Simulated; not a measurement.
**Si₃H₅F: one molecule under many settings**

Aim: run Si₃H₅F under a spread of inputs, and see what each costs and gives.

The runs use an electronic-structure code, Gaussian basis; the settings change from run to run.

## (1) The molecule

The structure was relaxed beforehand with PBE0-D4 in a triple-zeta def2 set.

SMILES `F[SiH]1[SiH2][SiH2]1`, 9 atoms, charge 0, spin multiplicity 1.

Atoms are counted from 1 here; the program's logs count them from 0.

Bond lengths: F1–Si2 1.601 Å, Si2–Si3 2.309 Å, Si2–Si4 2.309 Å, Si2–H5 1.485 Å, Si3–Si4 2.368 Å, Si3–H6 1.485 Å, Si3–H7 1.485 Å, Si4–H8 1.485 Å, Si4–H9 1.485 Å. Angles: F1–Si2–Si3 126.8°, F1–Si2–Si4 126.7°, F1–Si2–H5 109.7°, Si3–Si2–Si4 61.7°, Si3–Si2–H5 112.2°, Si4–Si2–H5 112.2°, Si2–Si3–Si4 59.1°, Si2–Si3–H6 118.6°, Si2–Si3–H7 121.5°, Si4–Si3–H6 108.7°, Si4–Si3–H7 126.6°, H6–Si3–H7 112.5°, Si2–Si4–Si3 59.2°, Si2–Si4–H8 121.6°, Si2–Si4–H9 118.4°, Si3–Si4–H8 126.7°, Si3–Si4–H9 108.6°, H8–Si4–H9 112.5°.

## (2) r2SCAN50/pcseg-2

Set apart from the defaults: D3(BJ) with three-body dispersion.

The input, in.yaml:

```yaml
crystal:
  periodic: [false, false, false]
  atoms:
    - {symbol: F, position_ang: [-1.903983, 1.116964, -1.529745]}
    - {symbol: Si, position_ang: [-0.657753, 0.193389, -1.133337]}
    - {symbol: Si, position_ang: [1.096467, 0.757732, 0.258447]}
    - {symbol: Si, position_ang: [-0.389565, -0.996040, 0.827593]}
    - {symbol: H, position_ang: [-0.206278, -0.573200, -2.321783]}
    - {symbol: H, position_ang: [0.908759, 1.872799, 1.221031]}
    - {symbol: H, position_ang: [2.508964, 0.616278, -0.177605]}
    - {symbol: H, position_ang: [-0.091137, -2.450742, 0.821146]}
    - {symbol: H, position_ang: [-1.176974, -0.583682, 2.017253]}
basis:
  gaussian: {orbitals: pcseg-2}
hamiltonian: {xc: {name: r2SCAN50}, dispersion: d3bjatm}
output: {forces: true}
```

Started as:

```
$ dft run in.yaml --threads 2 --pin off --events-out ev --progress --plain --max-ram 4352MiB
```

Log, shortened:

```text
Functional definition: r2SCAN50
  name "r2SCAN50"
  cite "Bursch, Neugebauer, Ehlert & Grimme, J. Chem. Phys. 156, 134105 (2022) doi:10.1063/5.0086040"
  cite "Furness, Kaplan, Ning, Perdew & Sun, J. Phys. Chem. Lett. 11, 8208 (2020) doi:10.1021/acs.jpclett.0c02405"
  cite "Furness, Kaplan, Ning, Perdew & Sun, J. Phys. Chem. Lett. 11, 9248 (2020) doi:10.1021/acs.jpclett.0c03077"
  parent r2scan
[...]
1356 factors; their error is unknown
[...]
mean field -26428.93863941 eV, -971.2455808204 hartree, gradient 3.1e-5 eV, S^2 0.000000; 0 other end points of the search recorded, 0 dependent functions left out
[...]
reference -26428.93865089 eV, -971.2455812421 hartree; 28, 28 occupied and 174, 174 virtual orbitals, 1356 factors
Total energy: -26429.02533599 eV, -971.2487668610 hartree
Atom 0 at    -1.903983     1.116964    -1.529745 Å, force     0.637055    -0.464696     0.211941 eV/Å
Atom 1 at    -0.657753     0.193389    -1.133337 Å, force    -0.405875     0.266810    -0.211482 eV/Å
Atom 2 at     1.096467     0.757732     0.258447 Å, force     0.017786     0.031669     0.055555 eV/Å
Atom 3 at    -0.389565    -0.996040     0.827593 Å, force    -0.011136     0.000124     0.063934 eV/Å
Atom 4 at    -0.206278    -0.573200    -2.321783 Å, force    -0.093944     0.145987     0.203139 eV/Å
Atom 5 at     0.908759     1.872799     1.221031 Å, force     0.024151    -0.170528    -0.167659 eV/Å
Atom 6 at     2.508964     0.616278    -0.177605 Å, force    -0.241089     0.011430     0.060870 eV/Å
Atom 7 at    -0.091137    -2.450742     0.821146 Å, force    -0.041385     0.245101    -0.015172 eV/Å
Atom 8 at    -1.176974    -0.583682     2.017253 Å, force     0.114438    -0.065898    -0.201124 eV/Å
Dipole moment:     0.229414    -0.159998     0.101732 e Å
```

Wall time 7 s (2 threads of Arm Neoverse V2, shared host); peak memory 0.54 GiB.

Largest force 0.817 eV/Å, dipole 1.43 D.

## (3) PBE/aug-cc-pVDZ

Options: atoms shaken by 0.03 Å.

The input, in.yaml:

```yaml
crystal:
  periodic: [false, false, false]
  atoms:
    - {symbol: F, position_ang: [-1.890193, 1.141034, -1.537287]}
    - {symbol: Si, position_ang: [-0.674406, 0.143304, -1.109344]}
    - {symbol: Si, position_ang: [1.154684, 0.777467, 0.312169]}
    - {symbol: Si, position_ang: [-0.374985, -0.960920, 0.827787]}
    - {symbol: H, position_ang: [-0.169169, -0.590332, -2.345272]}
    - {symbol: H, position_ang: [0.918264, 1.867291, 1.231655]}
    - {symbol: H, position_ang: [2.535955, 0.617470, -0.200058]}
    - {symbol: H, position_ang: [-0.052209, -2.417082, 0.793594]}
    - {symbol: H, position_ang: [-1.154508, -0.531458, 2.049857]}
basis:
  gaussian: {orbitals: aug-cc-pVDZ}
hamiltonian: {xc: {name: PBE}}
output: {forces: true}
```

Same command.

Log, shortened:

```text
Functional definition: PBE
  name "PBE"
  cite "Perdew, Burke & Ernzerhof, Phys. Rev. Lett. 77, 3865 (1996) doi:10.1103/PhysRevLett.77.3865"
  parent pbe
[...]
1493 factors; their error is unknown
[...]
mean field -26416.50020102 eV, -970.7884766405 hartree, gradient 1.6e-5 eV, S^2 0.000000; 0 other end points of the search recorded, 0 dependent functions left out
[...]
reference -26416.50029191 eV, -970.7884799807 hartree; 28, 28 occupied and 121, 121 virtual orbitals, 1493 factors
Total energy: -26416.50029191 eV, -970.7884799807 hartree
Atom 0 at    -1.890193     1.141034    -1.537287 Å, force    -1.043623     0.660234    -0.300997 eV/Å
Atom 1 at    -0.674406     0.143304    -1.109344 Å, force     1.449110     0.022030    -0.474051 eV/Å
Atom 2 at     1.154684     0.777467     0.312169 Å, force    -0.596026    -0.805499    -1.086217 eV/Å
Atom 3 at    -0.374985    -0.960920     0.827787 Å, force     0.012039    -0.401856     0.919086 eV/Å
Atom 4 at    -0.169169    -0.590332    -2.345272 Å, force    -0.135030     0.069830     0.244048 eV/Å
Atom 5 at     0.918264     1.867291     1.231655 Å, force    -0.059122     0.845925     0.710637 eV/Å
Atom 6 at     2.535955     0.617470    -0.200058 Å, force     0.382745    -0.022411    -0.009681 eV/Å
Atom 7 at    -0.052209    -2.417082     0.793594 Å, force    -0.013190    -0.284203     0.094460 eV/Å
Atom 8 at    -1.154508    -0.531458     2.049857 Å, force     0.003097    -0.084051    -0.097285 eV/Å
Dipole moment:     0.203049    -0.185516     0.153626 e Å
```

Wall time 3.4 s (2 threads of Arm Neoverse V2, shared host).

Largest force 1.525 eV/Å, dipole 1.51 D.

## (4) wPBEh/def2-mTZVPP

Set apart from the defaults: charge +1, multiplicity 2, finite nuclei.

The input, in.yaml:

```yaml
crystal:
  periodic: [false, false, false]
  atoms:
    - {symbol: F, position_ang: [-1.903983, 1.116964, -1.529745]}
    - {symbol: Si, position_ang: [-0.657753, 0.193389, -1.133337]}
    - {symbol: Si, position_ang: [1.096467, 0.757732, 0.258447]}
    - {symbol: Si, position_ang: [-0.389565, -0.996040, 0.827593]}
    - {symbol: H, position_ang: [-0.206278, -0.573200, -2.321783]}
    - {symbol: H, position_ang: [0.908759, 1.872799, 1.221031]}
    - {symbol: H, position_ang: [2.508964, 0.616278, -0.177605]}
    - {symbol: H, position_ang: [-0.091137, -2.450742, 0.821146]}
    - {symbol: H, position_ang: [-1.176974, -0.583682, 2.017253]}
basis:
  gaussian: {orbitals: def2-mTZVPP, nuclear_model: gaussian}
total_charge: 1
magnetization: {spin_polarized: true, initial_magnetization: 1}
hamiltonian: {xc: {name: wPBEh}}
output: {forces: true}
```

Same command.

Log, shortened:

```text
Functional definition: wPBEh
  name "wPBEh"
  cite "Heyd, Scuseria & Ernzerhof, J. Chem. Phys. 118, 8207 (2003) doi:10.1063/1.1564060"
  cite "Krukau, Vydrov, Izmaylov & Scuseria, J. Chem. Phys. 125, 224106 (2006) doi:10.1063/1.2404663"
  cite "Heyd & Scuseria, J. Chem. Phys. 120, 7274 (2004) doi:10.1063/1.1668634"
  cite "Ernzerhof & Perdew, J. Chem. Phys. 109, 3313 (1998) doi:10.1063/1.476928"
  cite "Perdew, Burke & Ernzerhof, Phys. Rev. Lett. 77, 3865 (1996) doi:10.1103/PhysRevLett.77.3865"
  parent pbe
[...]
1205 factors; integrals over basis functions are off by at most 8.3e-4 eV
126 factors; integrals over basis functions are off by at most 3.8e-7 eV
[...]
mean field -26413.00112008 eV, -970.6598877877 hartree, gradient 4.1e-8 eV, S^2 0.756488; 6 other end points of the search recorded, 0 dependent functions left out
[...]
reference -26413.00116734 eV, -970.6598895247 hartree; 28, 27 occupied and 102, 103 virtual orbitals, 1205 factors
Total energy: -26413.00116734 eV, -970.6598895247 hartree
Atom 0 at    -1.903983     1.116964    -1.529745 Å, force     0.643247    -0.524150     0.419564 eV/Å
Atom 1 at    -0.657753     0.193389    -1.133337 Å, force    -1.690379     1.158123    -2.964044 eV/Å
Atom 2 at     1.096467     0.757732     0.258447 Å, force     0.781611    -0.409568     1.868253 eV/Å
Atom 3 at    -0.389565    -0.996040     0.827593 Å, force     1.401010    -0.309514     2.231528 eV/Å
Atom 4 at    -0.206278    -0.573200    -2.321783 Å, force    -0.009300    -0.068647     0.164860 eV/Å
Atom 5 at     0.908759     1.872799     1.221031 Å, force    -0.403935    -0.002864    -0.249568 eV/Å
Atom 6 at     2.508964     0.616278    -0.177605 Å, force    -0.280058    -0.131717    -0.528899 eV/Å
Atom 7 at    -0.091137    -2.450742     0.821146 Å, force    -0.210636     0.061302    -0.570251 eV/Å
Atom 8 at    -1.176974    -0.583682     2.017253 Å, force    -0.231560     0.227036    -0.371443 eV/Å
Dipole moment:     0.457736    -0.332524     0.267071 e Å
```

It took 32 s on 2 threads of Arm Neoverse V2, shared host.

Largest force 3.603 eV/Å, ⟨S²⟩ 0.756.

## (5) r2SCAN0/aug-cc-pVTZ

This run has multiplicity 3, coordinates scaled by 1.25, D4 dispersion.

The input, in.yaml:

```yaml
crystal:
  periodic: [false, false, false]
  atoms:
    - {symbol: F, position_ang: [-2.379979, 1.396205, -1.912181]}
    - {symbol: Si, position_ang: [-0.822191, 0.241736, -1.416671]}
    - {symbol: Si, position_ang: [1.370583, 0.947165, 0.323058]}
    - {symbol: Si, position_ang: [-0.486957, -1.245049, 1.034491]}
    - {symbol: H, position_ang: [-0.257847, -0.716500, -2.902229]}
    - {symbol: H, position_ang: [1.135948, 2.340999, 1.526289]}
    - {symbol: H, position_ang: [3.136205, 0.770348, -0.222006]}
    - {symbol: H, position_ang: [-0.113921, -3.063427, 1.026432]}
    - {symbol: H, position_ang: [-1.471218, -0.729603, 2.521566]}
basis:
  gaussian: {orbitals: aug-cc-pVTZ}
magnetization: {spin_polarized: true, initial_magnetization: 2}
hamiltonian: {xc: {name: r2SCAN0}, dispersion: d4}
output: {forces: true}
```

Launched as before.

Log, shortened:

```text
Functional definition: r2SCAN0
  name "r2SCAN0"
  cite "Bursch, Neugebauer, Ehlert & Grimme, J. Chem. Phys. 156, 134105 (2022) doi:10.1063/5.0086040"
  cite "Furness, Kaplan, Ning, Perdew & Sun, J. Phys. Chem. Lett. 11, 8208 (2020) doi:10.1021/acs.jpclett.0c02405"
  cite "Furness, Kaplan, Ning, Perdew & Sun, J. Phys. Chem. Lett. 11, 9248 (2020) doi:10.1021/acs.jpclett.0c03077"
  parent r2scan
[...]
1593 factors; their error is unknown
[...]
mean field -26420.37146285 eV, -970.9307428888 hartree, gradient 1.2e-5 eV, S^2 2.050652; 6 other end points of the search recorded, 0 dependent functions left out
[...]
reference -26420.37150382 eV, -970.9307443945 hartree; 29, 27 occupied and 282, 284 virtual orbitals, 1593 factors
Total energy: -26420.46355334 eV, -970.9341271517 hartree
Atom 0 at    -2.379979     1.396205    -1.912181 Å, force     2.970511    -2.250407     0.680854 eV/Å
Atom 1 at    -0.822191     0.241736    -1.416671 Å, force    -3.244527     0.038452    -1.554564 eV/Å
Atom 2 at     1.370583     0.947165     0.323058 Å, force     1.918012     0.576317     1.673015 eV/Å
Atom 3 at    -0.486957    -1.245049     1.034491 Å, force    -0.379464     0.098387     0.443192 eV/Å
Atom 4 at    -0.257847    -0.716500    -2.902229 Å, force    -0.577731     1.371151     1.879734 eV/Å
Atom 5 at     1.135948     2.340999     1.526289 Å, force     0.451239    -2.212751    -1.892893 eV/Å
Atom 6 at     3.136205     0.770348    -0.222006 Å, force    -2.580725     0.241155     1.110013 eV/Å
Atom 7 at    -0.113921    -3.063427     1.026432 Å, force    -0.282598     2.896176     0.087768 eV/Å
Atom 8 at    -1.471218    -0.729603     2.521566 Å, force     1.725282    -0.758480    -2.427118 eV/Å
Dipole moment:     0.476924    -0.438555     0.369417 e Å
```

It took 2.3 min on 2 threads of Arm Neoverse V2, shared host; peak memory 1.9 GiB.

Largest force 3.788 eV/Å, dipole 3.58 D, ⟨S²⟩ 2.051.

## (6) r2SCAN50/ANO-RCC-VTZP

Options: charge +1, multiplicity 2, atoms shaken by 0.08 Å.

The input, in.yaml:

```yaml
crystal:
  periodic: [false, false, false]
  atoms:
    - {symbol: F, position_ang: [-1.906989, 1.168548, -1.496657]}
    - {symbol: Si, position_ang: [-0.576434, 0.139909, -1.158629]}
    - {symbol: Si, position_ang: [1.036969, 0.751810, 0.366357]}
    - {symbol: Si, position_ang: [-0.465514, -1.030824, 0.895557]}
    - {symbol: H, position_ang: [-0.233451, -0.509680, -2.290022]}
    - {symbol: H, position_ang: [0.835009, 1.850954, 1.195476]}
    - {symbol: H, position_ang: [2.506648, 0.691681, -0.098215]}
    - {symbol: H, position_ang: [0.016348, -2.428559, 0.841150]}
    - {symbol: H, position_ang: [-1.054711, -0.703973, 1.943288]}
basis:
  gaussian: {orbitals: ANO-RCC-VTZP}
total_charge: 1
magnetization: {spin_polarized: true, initial_magnetization: 1}
hamiltonian: {xc: {name: r2SCAN50}}
```

Launched as before.

Log, shortened:

```text
Functional definition: r2SCAN50
  name "r2SCAN50"
  cite "Bursch, Neugebauer, Ehlert & Grimme, J. Chem. Phys. 156, 134105 (2022) doi:10.1063/5.0086040"
  cite "Furness, Kaplan, Ning, Perdew & Sun, J. Phys. Chem. Lett. 11, 8208 (2020) doi:10.1021/acs.jpclett.0c02405"
  cite "Furness, Kaplan, Ning, Perdew & Sun, J. Phys. Chem. Lett. 11, 9248 (2020) doi:10.1021/acs.jpclett.0c03077"
  parent r2scan
[...]
1710 factors; their error is unknown
[...]
mean field -26470.82972311 eV, -972.7850497515 hartree, gradient 5.2e-6 eV, S^2 0.762125; 2 other end points of the search recorded, 0 dependent functions left out
reference -26470.82973464 eV, -972.7850501751 hartree; 28, 27 occupied and 174, 175 virtual orbitals, 1710 factors
Total energy: -26470.82973464 eV, -972.7850501751 hartree
Relativity: scalar
```

It took 68 s on 2 threads of Arm Neoverse V2, shared host; peak memory 1.3 GiB.

⟨S²⟩ 0.762.

(Part 1 of 2 ends here.)
